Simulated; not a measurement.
# Cs: energies, forces and stress near the listed structure, part 2 of 2

How do energy, forces, pressure and gap of Cs change under further strains and shifts, swapped elements, distortions that keep the symmetry? Each case is one self-consistent run.

DFT PBEsol, scalar-relativistic, plane waves, PAW.

**6. Substitution of an element, cell strained: Cs → Li, first probe**

The change: Li takes all sites of Cs, and lengths are scaled by 0.715 as a first guess of the size; strain xx, yy, zz, yz, xz, xy = +0.3, +0.3, +0.3, +0.0, +0.0, +0.0 %.

input.yaml

```yaml
crystal:
  lattice:
    - [-2.1675814156, 2.1675814156, 2.1675814156]
    - [2.1675814156, -2.1675814156, 2.1675814156]
    - [2.1675814156, 2.1675814156, -2.1675814156]
  atoms:
    - { symbol: Li, position: [0.0, 0.0, 0.0] }
basis:
  ecutwfc: 420
kpoints:
  mp_grid: { grid: [6, 6, 6] }
hamiltonian:
  xc: pbesol
scf:
  occupations: { method: gaussian, width: 0.1 }
output:
  forces: true
  stress: true
  eigenvalues: true
```

The run is started by

```
dft run input.yaml --threads 1 --pin off --max-ram 1331MiB --backend cpu --events-out ev --progress --plain --runs-dir out
```

The log of the run:

```text
Warning: RAYON_NUM_THREADS=1 ignored (pool sized by the plan → 1); use --threads N
Engine: dft, x86_64-unknown-linux-gnu
Pseudopotentials: kind: paw
Pseudopotential: Li, paw, valence charge 3, recommended cutoff 420 eV (normal), Li.paw
Functional definition: PBEsol
  exchange = pbesol_x
  correlation = pbesol_c
Crystal: 1 atoms, lattice volume = 40.737 Å³
Basis set: ecut = 420 eV, 791 PW (Γ), exchange–correlation on 54×54×54 points (8 copies of the dense FFT grid, shifted against one another)
Bands: 6, of which v1, the nominal top of the filled ones, is band 2 counted from 1 (1 counted from 0)
Symmetry: 48 space group operations
Space group: Im-3m (ITA 229), of the structure as read, at distance tolerance 3.4e-5 Å
k-points: 16 of 216
Non-local potential: Li, projectors of the file, l = 0: 3, l = 1: 2, l = 2: 1
PAW form: soft (Blöchl's): semilocal exchange-correlation on the pseudo side does not see the compensation charge
PAW one-centre angular grid: Li, 110 points (default); XC on 64 Gauss nodes
Initial density: superposition of atomic densities (neutral atoms: chi_scale 0, normalization atom), corrected by the library's trained network
Initial wavefunctions: pseudopotential atomic-orbital guess
Functional: x = pbesol(κ = 0.804, μ = 0.12345679012345678), c = pbesol(β = 0.046)
SCF iter   1: F=—  HF=-202.664148 eV  |F-HF|=—  |Δ(HF+E_count)|=         —  Δρ=1.55e-3  dr2=4.68e-4  ethr=1.77e-3  ⟨swp⟩=4.0  Hψ=735  notcnv=0
preconditioner: auto → none  [insulator: Δε(μ)=0.349 eV  Ē_g=6.853 eV  σ=0.100 eV  W_gap=0.56  n_scr=0 (ndim 8)  ℏωp=5.8 eV  f_vac=0.000  D(μ)=2.48/eV (n_scr^D=18)  ε∞_Penn≈1.7]
SCF iter   2: F=—  HF=-202.663258 eV  |F-HF|=—  |Δ(HF+E_count)|=   8.90e-4  Δρ=6.54e-4  dr2=8.80e-5  ethr=1.56e-5  ⟨swp⟩=2.0  Hψ=241  notcnv=0
SCF iter   3: F=—  HF=-202.663079 eV  |F-HF|=—  |Δ(HF+E_count)|=   1.80e-4  Δρ=4.37e-5  dr2=4.60e-7  ethr=2.93e-6  ⟨swp⟩=2.0  Hψ=114  notcnv=0  defer=1
iter 4 did not close the SCF: its close was put off for the readings that it lacked (scf_convergence_deferred on its scf_iter line)
SCF iter   4: F=-202.663078 eV  HF=-202.663078 eV  |F-HF|=3.45e-9  |Δ(HF+E_count)|=   5.24e-7  Δρ=3.17e-6  dr2=1.18e-9  ethr=1.53e-8  ⟨swp⟩=2.0  Hψ=114  notcnv=0  defer=1
iter 5 did not close the SCF: its close was put off for the readings that it lacked (scf_convergence_deferred on its scf_iter line)
SCF iter   5: F=-202.663078 eV  HF=-202.663078 eV  |F-HF|=2.03e-11  |Δ(HF+E_count)|=   2.72e-9  Δρ=2.63e-7  dr2=1.16e-11  ethr=3.95e-11  ⟨swp⟩=2.0  Hψ=114  notcnv=0  defer=1
SCF iter   6: F=-202.663078 eV  HF=-202.663078 eV  |F-HF|=2.84e-14  |Δ(HF+E_count)|=  2.11e-11  Δρ=4.71e-9  dr2=5.63e-15  ethr=1.00e-12  ⟨swp⟩=1.9  Hψ=305  notcnv=0
SCF 1 converged in 6 iterations: F = -202.663078 eV  dr2 = 5.63e-15
SCF converged after 6 iterations
Free energy (F): -202.663078 eV
Harris-Foulkes:  -202.663078 eV  (|F-HF|=2.84e-14)
Internal energy: -202.650695 eV  (E = F + TS)
E sigma→0 (E₀):  -202.656886 eV
Entropy (-TS):   -0.012383 eV (-12.383 meV/atom)
Fermi energy:    -0.610925 eV
--- Per-component energies (eV) ---
  E_band       = -97.349898
  E_kinetic    = 19.414116
  E_local      = -151.416414  (includes V_loc(G=0)·N_el)
  E_nonlocal   = -33.398013
  E_hartree    = 45.575135
  E_xc         = -8.882368
  E_vxc        = -11.471107  (∫ρ·V_xc dr)
  E_paw        = -19.546933  (= ΣΔE_a)
  E_vpaw       = -11.628765  (= ΣTr[D̂ρ^β])
  E_aug_tail   = 0.000014  (compensation charges beyond the density's cutoff)
  E_ewald      = -54.396232
  E_smearing   = -0.012383  (= −TS)
  E_closure    = -0.000000  (closes the sum)
  Σ components = -202.663078   (vs F -202.663078, Δ=0.00e0)
--- Forces (eV/Å), atoms counted from 1 ---
  atom   1  Li     0.00000000     0.00000000    -0.00000000
  max |Σ_I F_I| component: 1.49e-32 eV/Å
--- Stress (GPa, compression-positive) ---
       -2.942862      -0.000000      -0.000000
        0.000000      -2.942862      -0.000000
       -0.000000      -0.000000      -2.942862
  P = ⅓ Tr σ = -2.9429 GPa (-29.429 kbar)
--- Band table (eV; the first three rows and the last of 16) ---
  k-point 0: bands = ["-47.8671", "-3.2298", "8.2385", "8.2385", "8.2385", "11.7434"]
  k-point 1: bands = ["-47.8669", "-2.8475", "6.3526", "7.2567", "7.8305", "9.9821"]
  k-point 2: bands = ["-47.8664", "-1.7100", "3.1216", "6.1597", "7.1002", "8.6707"]
  k-point 15: bands = ["-47.8655", "2.8986", "2.8986", "2.8986", "4.6393", "4.6393"]
```

Run time: 0.91 s. Hardware: 1 thread of an x86-64 CPU, shared host; peak memory 0.27 GiB.

**7. Substitution of an element, cell strained: Cs → Li**

Changes to input.yaml since step 6:

```diff
@@ -10,3 +10,3 @@
 kpoints:
-  mp_grid: { grid: [6, 6, 6] }
+  mp_grid: { grid: [14, 14, 14] }
 hamiltonian:
```

The run is started by

```
dft run input.yaml --threads 1 --pin off --max-ram 1331MiB --backend cpu --events-out ev --progress --plain --runs-dir out
```

The log of the run:

```text
Warning: RAYON_NUM_THREADS=1 ignored (pool sized by the plan → 1); use --threads N
[... 6 set-up lines as earlier in the session ...]
Crystal: 1 atoms, lattice volume = 40.737 Å³
Basis set: ecut = 420 eV, 791 PW (Γ), exchange–correlation on 54×54×54 points (8 copies of the dense FFT grid, shifted against one another)
Bands: 6, of which v1, the nominal top of the filled ones, is band 2 counted from 1 (1 counted from 0)
[... 2 set-up lines as earlier in the session ...]
k-points: 104 of 2744
[... 6 set-up lines as earlier in the session ...]
SCF iter   1: F=—  HF=-202.686815 eV  |F-HF|=—  |Δ(HF+E_count)|=         —  Δρ=1.53e-3  dr2=4.64e-4  ethr=1.77e-3  ⟨swp⟩=4.1  Hψ=4897  notcnv=0
preconditioner: auto → none  [metal: Δε(μ)=0.028 eV  Ē_g=6.756 eV  σ=0.100 eV  W_gap=0.15  n_scr=0 (ndim 8)  ℏωp=5.8 eV  f_vac=0.000  D(μ)=0.74/eV (n_scr^D=0)]
SCF iter   2: F=—  HF=-202.685938 eV  |F-HF|=—  |Δ(HF+E_count)|=   8.77e-4  Δρ=6.43e-4  dr2=8.76e-5  ethr=1.55e-5  ⟨swp⟩=2.0  Hψ=1576  notcnv=0
SCF iter   3: F=—  HF=-202.685762 eV  |F-HF|=—  |Δ(HF+E_count)|=   1.76e-4  Δρ=4.34e-5  dr2=4.47e-7  ethr=2.92e-6  ⟨swp⟩=2.0  Hψ=742  notcnv=0  defer=2
iter 4 did not close the SCF: its close was put off for the readings that it lacked (scf_convergence_deferred on its scf_iter line)
SCF iter   4: F=-202.685761 eV  HF=-202.685761 eV  |F-HF|=3.91e-9  |Δ(HF+E_count)|=   5.73e-7  Δρ=3.28e-6  dr2=1.40e-9  ethr=1.49e-8  ⟨swp⟩=2.0  Hψ=741  notcnv=0  defer=2
iter 5 did not close the SCF: its close was put off for the readings that it lacked (scf_convergence_deferred on its scf_iter line)
SCF iter   5: F=-202.685761 eV  HF=-202.685761 eV  |F-HF|=1.42e-11  |Δ(HF+E_count)|=   3.04e-9  Δρ=2.25e-7  dr2=7.90e-12  ethr=4.68e-11  ⟨swp⟩=2.0  Hψ=743  notcnv=0  defer=2
SCF iter   6: F=-202.685761 eV  HF=-202.685761 eV  |F-HF|=0.00e0  |Δ(HF+E_count)|=  1.47e-11  Δρ=3.76e-9  dr2=4.17e-15  ethr=1.00e-12  ⟨swp⟩=1.9  Hψ=1934  notcnv=0
SCF 1 converged in 6 iterations: F = -202.685761 eV  dr2 = 4.17e-15
SCF converged after 6 iterations
Free energy (F): -202.685761 eV
Harris-Foulkes:  -202.685761 eV  (|F-HF|=0.00e0)
Internal energy: -202.682060 eV  (E = F + TS)
E sigma→0 (E₀):  -202.683911 eV
Entropy (-TS):   -0.003701 eV (-3.701 meV/atom)
Fermi energy:    -0.644666 eV
--- Per-component energies (eV) ---
  E_band       = -97.377775
  E_kinetic    = 19.378271
  E_local      = -151.415774  (includes V_loc(G=0)·N_el)
  E_nonlocal   = -33.395847
  E_hartree    = 45.574958
  E_xc         = -8.880899
  E_vxc        = -11.469205  (∫ρ·V_xc dr)
  E_paw        = -19.546551  (= ΣΔE_a)
  E_vpaw       = -11.625150  (= ΣTr[D̂ρ^β])
  E_aug_tail   = 0.000014  (compensation charges beyond the density's cutoff)
  E_ewald      = -54.396232
  E_smearing   = -0.003701  (= −TS)
  E_closure    = -0.000000  (closes the sum)
  Σ components = -202.685761   (vs F -202.685761, Δ=0.00e0)
--- Forces (eV/Å), atoms counted from 1 ---
  atom   1  Li     0.00000000     0.00000000     0.00000000
  max |Σ_I F_I| component: 1.26e-32 eV/Å
--- Stress (GPa, compression-positive) ---
       -2.996067       0.000000       0.000000
       -0.000000      -2.996067       0.000000
        0.000000       0.000000      -2.996067
  P = ⅓ Tr σ = -2.9961 GPa (-29.961 kbar)
--- Band table (eV; the first three rows and the last of 104) ---
  k-point 0: bands = ["-47.8653", "-3.2299", "8.2383", "8.2383", "8.2383", "11.7429"]
  k-point 1: bands = ["-47.8653", "-3.1597", "7.8569", "7.9849", "8.1575", "10.9596"]
  k-point 2: bands = ["-47.8651", "-2.9490", "6.7965", "7.4480", "7.9300", "10.1827"]
  k-point 103: bands = ["-47.8636", "2.8983", "2.8983", "2.8983", "4.6394", "4.6394"]
```

Run time: 2.5 s. Hardware: 1 thread of an x86-64 CPU, shared host; peak memory 0.3 GiB.

**8. Variant: basis.precision f64, xc_grid 3, eigensolver.kind davidson, preconditioner kerker_dos**

Changes to input.yaml since step 7:

```diff
@@ -9,2 +9,4 @@
   ecutwfc: 420
+  precision: f64
+  xc_grid: 3
 kpoints:
@@ -15,5 +17,7 @@
   occupations: { method: gaussian, width: 0.1 }
+  eigensolver: { kind: davidson }
+  mixing: { preconditioner: kerker_dos }
 output:
   forces: true
+  eigenvalues: true
   stress: true
-  eigenvalues: true
```

The run is started by

```
dft run input.yaml --threads 1 --pin off --max-ram 1331MiB --backend cpu --events-out ev --progress --plain --runs-dir out
```

The log of the run:

```text
Warning: RAYON_NUM_THREADS=1 ignored (pool sized by the plan → 1); use --threads N
[... 6 set-up lines as earlier in the session ...]
Crystal: 1 atoms, lattice volume = 40.737 Å³
Basis set: ecut = 420 eV, 791 PW (Γ), exchange–correlation on 81×81×81 points (27 copies of the dense FFT grid, shifted against one another)
Bands: 6, of which v1, the nominal top of the filled ones, is band 2 counted from 1 (1 counted from 0)
[... 2 set-up lines as earlier in the session ...]
k-points: 104 of 2744
[... 6 set-up lines as earlier in the session ...]
SCF iter   1: F=—  HF=-202.686775 eV  |F-HF|=—  |Δ(HF+E_count)|=         —  Δρ=1.54e-3  dr2=4.67e-4  ethr=1.77e-3  ⟨swp⟩=6.3  Hψ=3173  notcnv=0
SCF iter   2: F=—  HF=-202.685954 eV  |F-HF|=—  |Δ(HF+E_count)|=   8.20e-4  Δρ=7.52e-4  dr2=1.68e-4  ethr=1.56e-5  ⟨swp⟩=3.0  Hψ=950  notcnv=0  defer=1
SCF iter   3: F=—  HF=-202.685759 eV  |F-HF|=—  |Δ(HF+E_count)|=   1.95e-4  Δρ=1.59e-4  dr2=1.93e-5  ethr=5.61e-6  ⟨swp⟩=3.0  Hψ=894  notcnv=0  defer=1
iter 4 solved again at ethr=5.58e-9 eV; its pass at ethr=6.42e-7 eV (dr2=1.68e-7 eV) is discarded
SCF iter   4: F=—  HF=-202.685761 eV  |F-HF|=—  |Δ(HF+E_count)|=   1.94e-6  Δρ=2.22e-5  dr2=1.68e-7  ethr=5.58e-9  ⟨swp⟩=3.2  Hψ=1722  notcnv=0
iter 5 did not close the SCF: its close was put off for the readings that it lacked (scf_convergence_deferred on its scf_iter line)
SCF iter   5: F=-202.685761 eV  HF=-202.685761 eV  |F-HF|=6.05e-9  |Δ(HF+E_count)|=   2.07e-8  Δρ=4.83e-6  dr2=6.63e-9  ethr=5.58e-9  ⟨swp⟩=2.0  Hψ=786  notcnv=0
SCF iter   6: F=-202.685761 eV  HF=-202.685761 eV  |F-HF|=1.22e-10  |Δ(HF+E_count)|=   6.59e-9  Δρ=5.39e-7  dr2=1.14e-10  ethr=2.21e-10  ⟨swp⟩=2.6  Hψ=844  notcnv=0
the search or the solves at the SCF's close seem to have found levels that the self-consistency loop had missed (the run counts 1). By its estimate they hold under 1e-12 electrons; where the run keeps them, the occupations were computed again with them
SCF 1 converged in 6 iterations: F = -202.685761 eV  dr2 = 1.14e-10
  Residual-converged pass: ⟨swp⟩=2.0  Hψ=769  notcnv=0  max |occ|·‖R‖ = 6.6e-6 eV (tolerance 6.7e-6 eV)  dr2=1.14e-10  dr2_onsite=1.27e-11  max |Δocc| = 4.0e-10
SCF converged after 6 iterations
Free energy (F): -202.685761 eV
Harris-Foulkes:  -202.685761 eV  (|F-HF|=1.22e-10)
Internal energy: -202.682060 eV  (E = F + TS)
E sigma→0 (E₀):  -202.683911 eV
Entropy (-TS):   -0.003701 eV (-3.701 meV/atom)
Fermi energy:    -0.644666 eV
--- Per-component energies (eV) ---
  E_band       = -97.377798
  E_kinetic    = 19.378272
  E_local      = -151.415774  (includes V_loc(G=0)·N_el)
  E_nonlocal   = -33.395850
  E_hartree    = 45.574957
  E_xc         = -8.880900
  E_vxc        = -11.469206  (∫ρ·V_xc dr)
  E_paw        = -19.546548  (= ΣΔE_a)
  E_vpaw       = -11.625172  (= ΣTr[D̂ρ^β])
  E_aug_tail   = 0.000014  (compensation charges beyond the density's cutoff)
  E_ewald      = -54.396232
  E_smearing   = -0.003701  (= −TS)
  E_closure    = 0.000000  (closes the sum)
  Σ components = -202.685761   (vs F -202.685761, Δ=0.00e0)
--- Forces (eV/Å), atoms counted from 1 ---
  atom   1  Li     0.00000000     0.00000000     0.00000000
  max |Σ_I F_I| component: 1.64e-32 eV/Å
--- Stress (GPa, compression-positive) ---
       -2.996066      -0.000000      -0.000000
       -0.000000      -2.996066       0.000000
       -0.000000       0.000000      -2.996066
  P = ⅓ Tr σ = -2.9961 GPa (-29.961 kbar)
--- Band table (eV; the first three rows and the last of 104) ---
  k-point 0: bands = ["-47.8653", "-3.2299", "8.2383", "8.2383", "8.2383", "11.7429"]
  k-point 1: bands = ["-47.8653", "-3.1597", "7.8569", "7.9849", "8.1575", "10.9596"]
  k-point 2: bands = ["-47.8651", "-2.9490", "6.7965", "7.4480", "7.9300", "10.1827"]
  k-point 103: bands = ["-47.8637", "2.8983", "2.8983", "2.8983", "4.6394", "4.6394"]
```

Wall time 3 s (1 thread of an x86-64 CPU, shared host); peak memory 0.28 GiB.

```tsv
run	ending	energy change	pressure (GPa)	gap (eV)	force (eV/Å)	cycles	time
step 7	converged	0	-3.0	0.00	0.00	6	2.5 s
variant	converged	0.0 meV/atom	-3.0	0.00	0.00	6	3 s
```

The changed input (arithmetic precision, numerical grids, solver and mixing) leaves the energy the same to the digits printed.

**9. A change within a subgroup**

The change: strain xx, yy, zz, yz, xz, xy = -1.5, -0.9, -1.5, +6.0, -1.5, +6.0 %.

input.yaml

```yaml
crystal:
  lattice:
    - [-2.84157315, 2.995206825, 3.20427315]
    - [2.74787565, -2.632506825, 2.74787565]
    - [3.20427315, 2.995206825, -2.84157315]
  atoms:
    - { symbol: Cs, position: [0.0, 0.0, 0.0] }
basis:
  ecutwfc: 420
kpoints:
  mp_grid: { grid: [8, 10, 8] }
hamiltonian:
  xc: pbesol
scf:
  occupations: { method: gaussian, width: 0.1 }
output:
  forces: true
  stress: true
  eigenvalues: true
```

The run is started by

```
dft run input.yaml --threads 1 --pin off --max-ram 1331MiB --backend cpu --events-out ev --progress --plain --runs-dir out
```

The log of the run:

```text
Warning: RAYON_NUM_THREADS=1 ignored (pool sized by the plan → 1); use --threads N
[... 6 set-up lines as earlier in the session ...]
Crystal: 1 atoms, lattice volume = 105.293 Å³
Basis set: ecut = 420 eV, 2047 PW (Γ), exchange–correlation on 72×64×72 points (8 copies of the dense FFT grid, shifted against one another)
Bands: 9, of which v1, the nominal top of the filled ones, is band 5 counted from 1 (4 counted from 0)
Symmetry: 4 space group operations
Space group: C2/m (ITA 12), of the structure as read, at distance tolerance 4.7e-5 Å
k-points: 186 of 640
[... 7 set-up lines as earlier in the session ...]
SCF iter   1: F=—  HF=-5585.776788 eV  |F-HF|=—  |Δ(HF+E_count)|=         —  Δρ=6.41e-4  dr2=4.53e-4  ethr=1.77e-3  ⟨swp⟩=6.0  Hψ=13891  notcnv=0
preconditioner: auto → Kerker (q_TF=auto, 1.811 Å⁻¹)  [metal: Δε(μ)=0.024 eV  Ē_g=2.741 eV  σ=0.100 eV  W_gap=0.13  n_scr=12 (ndim 8)  ℏωp=3.6 eV  f_vac=0.000  D(μ)=1.25/eV (n_scr^D=4)]
SCF iter   2: F=—  HF=-5585.777215 eV  |F-HF|=—  |Δ(HF+E_count)|=   4.28e-4  Δρ=3.92e-4  dr2=2.51e-4  ethr=5.03e-6  ⟨swp⟩=2.0  Hψ=4024  notcnv=0
SCF iter   3: F=—  HF=-5585.777326 eV  |F-HF|=—  |Δ(HF+E_count)|=   1.10e-4  Δρ=1.13e-4  dr2=3.96e-5  ethr=2.79e-6  ⟨swp⟩=2.4  Hψ=2489  notcnv=0
SCF iter   4: F=—  HF=-5585.777336 eV  |F-HF|=—  |Δ(HF+E_count)|=   1.01e-5  Δρ=5.78e-5  dr2=1.14e-5  ethr=4.40e-7  ⟨swp⟩=1.0  Hψ=1649  notcnv=0
SCF iter   5: F=—  HF=-5585.777337 eV  |F-HF|=—  |Δ(HF+E_count)|=   1.45e-6  Δρ=1.85e-5  dr2=5.48e-7  ethr=1.27e-7  ⟨swp⟩=2.1  Hψ=2273  notcnv=0
SCF iter   6: F=-5585.777337 eV  HF=-5585.777337 eV  |F-HF|=4.29e-9  |Δ(HF+E_count)|=   9.12e-8  Δρ=3.64e-6  dr2=2.52e-8  ethr=1.11e-9  ⟨swp⟩=4.3  Hψ=8565  notcnv=0
SCF 1 converged in 6 iterations: F = -5585.777337 eV  dr2 = 2.52e-8
SCF converged after 6 iterations
Free energy (F): -5585.777337 eV
Harris-Foulkes:  -5585.777337 eV  (|F-HF|=4.29e-9)
Internal energy: -5585.771094 eV  (E = F + TS)
E sigma→0 (E₀):  -5585.774216 eV
Entropy (-TS):   -0.006243 eV (-6.243 meV/atom)
Fermi energy:    2.536792 eV
--- Per-component energies (eV) ---
  E_band       = -89.062200
  E_kinetic    = 141.045470
  E_local      = -380.504957  (includes V_loc(G=0)·N_el)
  E_nonlocal   = 31.320624
  E_hartree    = 132.648906
  E_xc         = -171.360608
  E_vxc        = -124.356045  (∫ρ·V_xc dr)
  E_paw        = -4983.590341  (= ΣΔE_a)
  E_vpaw       = -21.863058  (= ΣTr[D̂ρ^β])
  E_aug_tail   = -0.000001  (compensation charges beyond the density's cutoff)
  E_ewald      = -355.474348
  E_core_change = 0.144160  (= ΣΔE_core)
  E_smearing   = -0.006243  (= −TS)
  E_closure    = 0.000000  (closes the sum)
  Σ components = -5585.777337   (vs F -5585.777337, Δ=0.00e0)
--- Forces (eV/Å), atoms counted from 1 ---
  atom   1  Cs     0.00000000     0.00000000     0.00000000
  max |Σ_I F_I| component: 0.00e0 eV/Å
--- Stress (GPa, compression-positive) ---
        0.126395      -0.231026       0.089217
       -0.231026       0.046415      -0.231026
        0.089217      -0.231026       0.126395
  P = ⅓ Tr σ = 0.0997 GPa (0.997 kbar)
--- Band table (eV; the first three rows and the last of 186) ---
  k-point 0: bands = ["-21.2962", "-8.0111", "-8.0011", "-7.9445", "0.7642", "4.6348", "4.8681", "5.3056", "6.2681"]
  k-point 1: bands = ["-21.2953", "-8.0306", "-8.0080", "-7.9460", "0.9286", "4.5244", "4.6424", "5.3703", "6.2799"]
  k-point 2: bands = ["-21.2930", "-8.0829", "-8.0185", "-7.9491", "1.3825", "4.0468", "4.3604", "5.7543", "6.3501"]
  k-point 185: bands = ["-21.2719", "-8.2313", "-8.0995", "-8.0696", "3.1045", "3.1451", "5.6268", "5.7534", "6.0271"]
```

It took 19 s on 1 thread of an x86-64 CPU, shared host; peak memory 0.5 GiB.

**10. Results**

What follows sums up all 2 parts.

```
step                                                case  energy (meV/atom)  pressure (GPa)  largest force (eV/Å)  gap on the mesh (eV)
   2                a distortion that keeps the symmetry               +0.0             0.0                  0.00                  0.00
   5                        one element swapped: Cs → Na                n/a            -1.6                  0.00                  0.00
   7  substitution of an element, cell strained: Cs → Li                n/a            -3.0                  0.00                  0.00
   9                          a change within a subgroup             +15.8*             0.1                  0.00                  0.00
```

Energies are counted from step 2, with the smearing taken to zero; a star marks another k mesh, which can shift energies by itself, so starred rows don't rank against the others. Other atoms or functionals have another zero of energy (n/a). A gap of 0.00 means none on the mesh at this level.

**Reading.** The distorted cells of the listed formula and level show no gap on the mesh.
